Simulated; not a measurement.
# AgBr: response to strain

Aim: deform AgBr (zz strain of -3 %) and compute stress, forces and field gradients with LAPW, PAW and all-electron datasets made for the crystal.

Computed with an electronic-structure code (DFT PBE, scalar-relativistic, unless a step's input says otherwise).

## (1) The structure to begin with

The structure is cubic, space group Fm-3m (No. 225). The conventional cell has a = 5.772 Å, b = 5.772 Å, c = 5.772 Å, α = 90.00°, β = 90.00°, γ = 90.00°. Ag (site symmetry m-3m) is surrounded by 6 Br at 2.89 Å. Br (site symmetry m-3m) has 6 Ag at 2.89 Å as nearest neighbours.

Coordinates:

```
CELL_PARAMETERS angstrom
0.00000 2.88605 2.88605
2.88605 0.00000 2.88605
2.88605 2.88605 0.00000
ATOMIC_POSITIONS crystal
Ag 0.50000 0.50000 0.50000
Br 0.00000 0.00000 0.00000
```

Atoms are numbered in the order of the input: Ag1, Br2.

## (2) After the deformation

Space group Fm-3m before, I4/mmm after.

## (3) Full-potential LAPW

Contents of input.yaml:

```yaml
crystal:
  lattice:
    - [0.0, 2.88605, 2.7994685]
    - [2.88605, 0.0, 2.7994685]
    - [2.88605, 2.88605, 0.0]
  atoms:
    - { symbol: Ag, position: [0.5, 0.5, 0.5] }
    - { symbol: Br, position: [0.0, 0.0, 0.0] }
kpoints:
  mp_grid: { grid: [7, 7, 7] }
  band_path:
    path:
      - [0.0, 0.0, 0.0]
      - [0.0, 0.5, 0.5]
      - [0.25, 0.75, 0.5]
      - [0.0, 0.5, 0.0]
      - [0.0, 0.0, 0.0]
      - [0.5, 0.5, 0.0]
      - [0.3828515251, 0.6171484749, 0.0]
      - [-0.3828515251, 0.3828515251, 0.0]
      - [0.0, 0.0, 0.0]
    npoints: 5
scf:
  occupations: { method: fermi_dirac, width: 0.03 }
hamiltonian:
  xc: pbe
  pseudopotentials: { kind: all_electron, lapw: { basis_error: 0.0005 } }
output:
  forces: true
  stress: true
  eigenvalues: true
```

Run with:

```sh
dft run input.yaml --threads 1 --pin off --max-ram 3072MiB --backend cpu --events-out ev --progress --plain --runs-dir out
```

Log (excerpt; [...] marks lines left out):

```text
LAPW: plane waves up to 8.060 Å⁻¹, error target 5.0e-4 eV per atom; small_component_spin mean_spin; Br in spheres of 1.328 Å, 25 of its electrons in bands, Dirac shells []; Ag in spheres of 1.472 Å, 19 of its electrons in bands, Dirac shells []
[...]
Pseudopotentials: kind: all_electron
Pseudopotential: Ag, LAPW, valence charge 19, Koelling and Harmon's equation, gaussian nucleus
Pseudopotential: Br, LAPW, valence charge 25, Koelling and Harmon's equation, gaussian nucleus
Functional definition: PBE
[...]
Crystal: 2 atoms, lattice volume = 46.635 Å³
Basis set: ecut = 247.51875927298465 eV, 411 PW (Γ), exchange–correlation at level 2
Bands: 27, of which v1, the nominal top of the filled ones, is band 22 counted from 1 (21 counted from 0)
Symmetry: 16 space group operations
Space group: I4/mmm (ITA 139), of the structure as read, at distance tolerance 3.6e-5 Å
k-points: 40 of 343
[...]
SCF iter   1: F=—  HF=-215582.170126 eV  |F-HF|=—  |Δ(HF+E_count)|=         —  Δρ=1.55e-2  dr2=2.36e-1  ethr=5.34e-4  ⟨swp⟩=2.5  Hψ=6932  notcnv=0
[...]
SCF iter   7: F=-215582.054747 eV  HF=-215582.054747 eV  |F-HF|=2.09e-8  |Δ(HF+E_count)|=   1.34e-6  Δρ=4.02e-6  dr2=7.83e-9  ethr=1.80e-9  ⟨swp⟩=3.0  Hψ=3316  notcnv=0
[...]
NSCF: frozen V_eff on 41 k-points
SCF converged after 7 iterations
Free energy (F): -215582.054747 eV
[...]
E sigma→0 (E₀):  -215582.054747 eV
Entropy (-TS):   -0.000000 eV (-0.000 meV/atom)
Fermi energy:    10.712054 eV
[...]
--- Forces (eV/Å), atoms counted from 1 ---
  atom   1  Ag     0.00000000     0.00000000     0.00000000
  atom   2  Br    -0.00000000    -0.00000000    -0.00000000
[...]
--- Stress (GPa, compression-positive) ---
        2.719357       0.000000       0.000000
        0.000000       2.719357       0.000000
        0.000000       0.000000       4.030647
  P = ⅓ Tr σ = 3.1565 GPa (31.565 kbar)
--- Band table (eV; the first three rows and the last of 40) ---
  k-point 0: bands = ["-221.6509", "-157.0763", "-157.0617", "-157.0617", "-79.8235", "-50.3683", "-50.3636", "-50.3636", "-50.3532", "-50.3525", "-43.3567", "-43.3500", "-43.3500", "-4.8494", "7.4443", "7.4443", "7.4577", "7.4791", "7.5172", "8.2646", "8.3809", "8.3809", "11.0088", [...]
[...]
```

It took 8.1 s on 1 thread of Intel Xeon 6975P-C (Granite Rapids), shared host; peak memory 0.36 GiB.

Read from it: pressure 3.16 GPa; gap 0.58 eV, indirect from N to Γ.

## (4) PAW on the default files

Contents of input.yaml:

```yaml
crystal:
  lattice:
    - [0.0, 2.88605, 2.7994685]
    - [2.88605, 0.0, 2.7994685]
    - [2.88605, 2.88605, 0.0]
  atoms:
    - { symbol: Ag, position: [0.5, 0.5, 0.5] }
    - { symbol: Br, position: [0.0, 0.0, 0.0] }
kpoints:
  mp_grid: { grid: [7, 7, 7] }
scf:
  occupations: { method: fermi_dirac, width: 0.03 }
hamiltonian:
  xc: pbe
  pseudopotentials: { kind: paw }
output:
  forces: true
  stress: true
  eigenvalues: true
  efg: { contact_densities: true }
  write_density: true
  write_potential: true
  elf: true
  volumetric_format: npy
```

Run with:

```sh
dft run input.yaml --threads 1 --pin off --max-ram 3072MiB --backend cpu --events-out ev --progress --plain --runs-dir out
```

Log (excerpt; [...] marks lines left out):

```text
Ag: output.efg is read without spin–orbit coupling, which moves field gradients at and beside such atoms by some per cent and up to a factor of two; PAW files take it under magnetization.noncollinear and magnetization.spin_orbit
[...]
Pseudopotentials: kind: paw
Pseudopotential: Ag, paw, valence charge 19, recommended cutoff 420 eV (normal)
Pseudopotential: Br, paw, valence charge 7, recommended cutoff 420 eV (normal)
Functional definition: PBE
[...]
Crystal: 2 atoms, lattice volume = 46.635 Å³
Basis set: ecut = 420 eV, 925 PW (Γ), exchange–correlation on 54×54×60 points (8 copies of the dense FFT grid, shifted against one another)
Bands: 17, of which v1, the nominal top of the filled ones, is band 13 counted from 1 (12 counted from 0)
Symmetry: 16 space group operations
Space group: I4/mmm (ITA 139), of the structure as read, at distance tolerance 3.6e-5 Å
k-points: 40 of 343
[...]
  atom   1  Ag     0.00000000     0.00000000    -0.00000000
  atom   2  Br    -0.00000000     0.00000000    -0.00000000
[...]
--- Stress (GPa, compression-positive) ---
        2.721132       0.000000       0.000000
        0.000000       2.721132       0.000000
        0.000000       0.000000       4.030425
  P = ⅓ Tr σ = 3.1576 GPa (31.576 kbar)
--- PAW observables at the nuclei: V_zz in 10²¹ V/m², potentials from the cell's mean, atoms counted from 1 ---
  atom   1  Ag V_zz =    -1.465692   η = 0.0000   by run symmetry: allowed
            electrostatic potential = -7476.487150 V   contact ρ = 948354.000755 e/Å³
  atom   2  Br V_zz =    +3.209030   η = 0.0000   by run symmetry: allowed
            electrostatic potential = -4910.223694 V   contact ρ = 293247.334916 e/Å³
--- Band table (eV; the first three rows and the last of 40) ---
  k-point 0: bands = ["-81.7053", "-45.2409", "-45.2338", "-45.2338", "-6.7350", "5.5573", "5.5573", "5.5702", "5.5919", "5.6304", "6.3782", "6.4945", "6.4945", "9.1214", "18.3395", "18.3395", "18.4321"]
[...]
```

It took 2.3 s on 1 thread of Intel Xeon 6975P-C (Granite Rapids), shared host; peak memory 0.39 GiB.

Read from it: pressure 3.16 GPa; gap on the k mesh 0.66 eV (an odd mesh misses the zone boundary); Vzz Ag1 -1.47 (η = 0.00), Br2 3.21 (η = 0.00) (10²¹ V/m²).

The fields are shown in the conventional cell of this run's space group, carried over from its grid by interpolation.

Density in a lattice plane of the grid's cell (edges 4.08 and 5.60 Å, at 0.000 of the third edge), which holds Ag and Br.

Values in e/Å³, 12 rows by 8 columns:
```
 0.93  1.09  0.41  0.09  0.04  0.09  0.41  1.09
 0.74  0.49  0.17  0.05  0.03  0.05  0.17  0.49
 0.27  0.19  0.08  0.03  0.02  0.03  0.08  0.19
 0.89  0.45  0.12  0.04  0.03  0.04  0.12  0.45
 9.92  3.85  0.36  0.07  0.04  0.07  0.36  3.85
19.80  8.48  0.63  0.09  0.05  0.09  0.63  8.48
 9.92  3.85  0.36  0.07  0.04  0.07  0.36  3.85
 0.89  0.45  0.12  0.04  0.03  0.04  0.12  0.45
 0.27  0.19  0.08  0.03  0.02  0.03  0.08  0.19
 0.74  0.49  0.17  0.05  0.03  0.05  0.17  0.49
 0.93  1.09  0.41  0.09  0.04  0.09  0.41  1.09
 0.07  1.04  0.57  0.11  0.05  0.11  0.57  1.04
```
Columns run along the first of these edges and rows up along the second, over one cell in 8 and 12 even steps from the bottom left corner. Atoms in the plane (fractional): Ag at (0.00, 0.50), Br at (0.00, 0.00).

ELF in the same plane.

Ten even steps from '0' (0.01) to '9' (0.87):
```
015998520002589951
679997410001479997
999975210001257999
877642100000124677
222210000000001222
111100000000000111
443211000000011234
665421000000012456
886531100000113568
997532100000123579
886531100000113568
665421000000012456
443211000000011234
111100000000000111
222210000000001222
877642100000124677
999975210001257999
679997410001479997
015998520002589951
003898620002689830
```
Columns run along the first of these edges and rows up along the second, over one cell in 18 and 20 even steps from the bottom left corner. Atoms in the plane (fractional): Ag at (0.00, 0.50), Br at (0.00, 0.00).

Both are smooth fields of the valence electrons: close to the nuclei they are not physical.

The highest ELF values outside the cores: 0.88 in the shell around Br, 0.8 Å from Br.

## (5) All-electron PAW on datasets made for the crystal

Changes to input.yaml since step 4:

```diff
@@ -14,3 +14,3 @@
   xc: pbe
-  pseudopotentials: { kind: paw }
+  pseudopotentials: { kind: all_electron, datasets: crystal }
 output:
@@ -20,5 +20 @@
   efg: { contact_densities: true }
-  write_density: true
-  write_potential: true
-  elf: true
-  volumetric_format: npy
```

Run with:

```sh
dft run input.yaml --threads 1 --pin off --max-ram 3072MiB --backend cpu --events-out ev --progress --plain --runs-dir out
```

Log (excerpt; [...] marks lines left out):

```text
[...]
Ag: output.efg is read without spin–orbit coupling, which moves field gradients at and beside such atoms by some per cent and up to a factor of two; PAW files take it under magnetization.noncollinear and magnetization.spin_orbit
[...]
Pseudopotentials: kind: all_electron
Pseudopotential: Ag, paw, valence charge 19, recommended cutoff 260 eV (normal), Koelling and Harmon's equation, gaussian nucleus
Pseudopotential: Br, paw, valence charge 7, recommended cutoff 260 eV (normal), Koelling and Harmon's equation, gaussian nucleus
Functional definition: PBE
[...]
Crystal: 2 atoms, lattice volume = 46.635 Å³
Basis set: ecut = 260 eV, 443 PW (Γ), exchange–correlation on 48×48×48 points (8 copies of the dense FFT grid, shifted against one another)
Bands: 13, of which v1, the nominal top of the filled ones, is band 9 counted from 1 (8 counted from 0)
Symmetry: 16 space group operations
[...]
  atom   1  Ag     0.00000000     0.00000000     0.00000000
  atom   2  Br    -0.00000000     0.00000000     0.00000000
[...]
--- Stress (GPa, compression-positive) ---
        2.719390       0.000000       0.000000
        0.000000       2.719390       0.000000
        0.000000      -0.000000       4.031298
  P = ⅓ Tr σ = 3.1567 GPa (31.567 kbar)
  It holds what live shells' own plane waves past their cutoff add
--- PAW observables at the nuclei: V_zz in 10²¹ V/m², potentials from the cell's mean, atoms counted from 1 ---
  atom   1  Ag V_zz =    -1.456137   η = 0.0000   by run symmetry: allowed
            electrostatic potential = -7476.423019 V   contact ρ = 948356.650913 e/Å³
  atom   2  Br V_zz =    +3.184682   η = 0.0000   by run symmetry: allowed
            electrostatic potential = -4910.107251 V   contact ρ = 293321.529798 e/Å³
--- Band table (eV; the first three rows and the last of 40) ---
  k-point 0: bands = ["-4.8493", "7.4443", "7.4443", "7.4576", "7.4790", "7.5172", "8.2647", "8.3809", "8.3809", "11.0088", "20.2277"]
[...]
```

Run time: 3.7 s. Hardware: 1 thread of Intel Xeon 6975P-C (Granite Rapids), shared host; peak memory 0.5 GiB.

Result: pressure 3.16 GPa; gap on the k mesh 0.66 eV (an odd mesh misses the zone boundary); Vzz Ag1 -1.46 (η = 0.00), Br2 3.18 (η = 0.00) (10²¹ V/m²).

## (6) Side by side

Stress (GPa, compression positive):

```tsv
method	xx	yy	zz	yz	xz	xy
LAPW	2.72	2.72	4.03	0.00	0.00	0.00
PAW	2.72	2.72	4.03	0.00	0.00	0.00
crystal datasets	2.72	2.72	4.03	0.00	0.00	0.00
```

```
          method  pressure (GPa)  gap on the k mesh (eV)  Vzz Ag1 (10²¹ V/m²)  Vzz Br2 (10²¹ V/m²)  SCF cycles, all passes
            LAPW            3.16                    0.66                    –                    –                       7
             PAW            3.16                    0.66                -1.47                 3.21                       6
crystal datasets            3.16                    0.66                -1.46                 3.18                       7
```

## (7) Results

| quantity | value |
| --- | --- |
| pressure | LAPW 3.16, PAW 3.16, crystal datasets 3.16 GPa |
| largest shear or deviatoric stress (LAPW) | 0.87 GPa |

In words: The largest part of the stress beyond the pressure is 0.87 GPa in size, in the zz component; the atoms are carried along and not relaxed. No run of the undeformed cell stands beside it, so the pressure holds what the given cell had before the change. PAW: stress within 0.01 GPa of LAPW. Crystal datasets: stress within 0.01 GPa of LAPW.
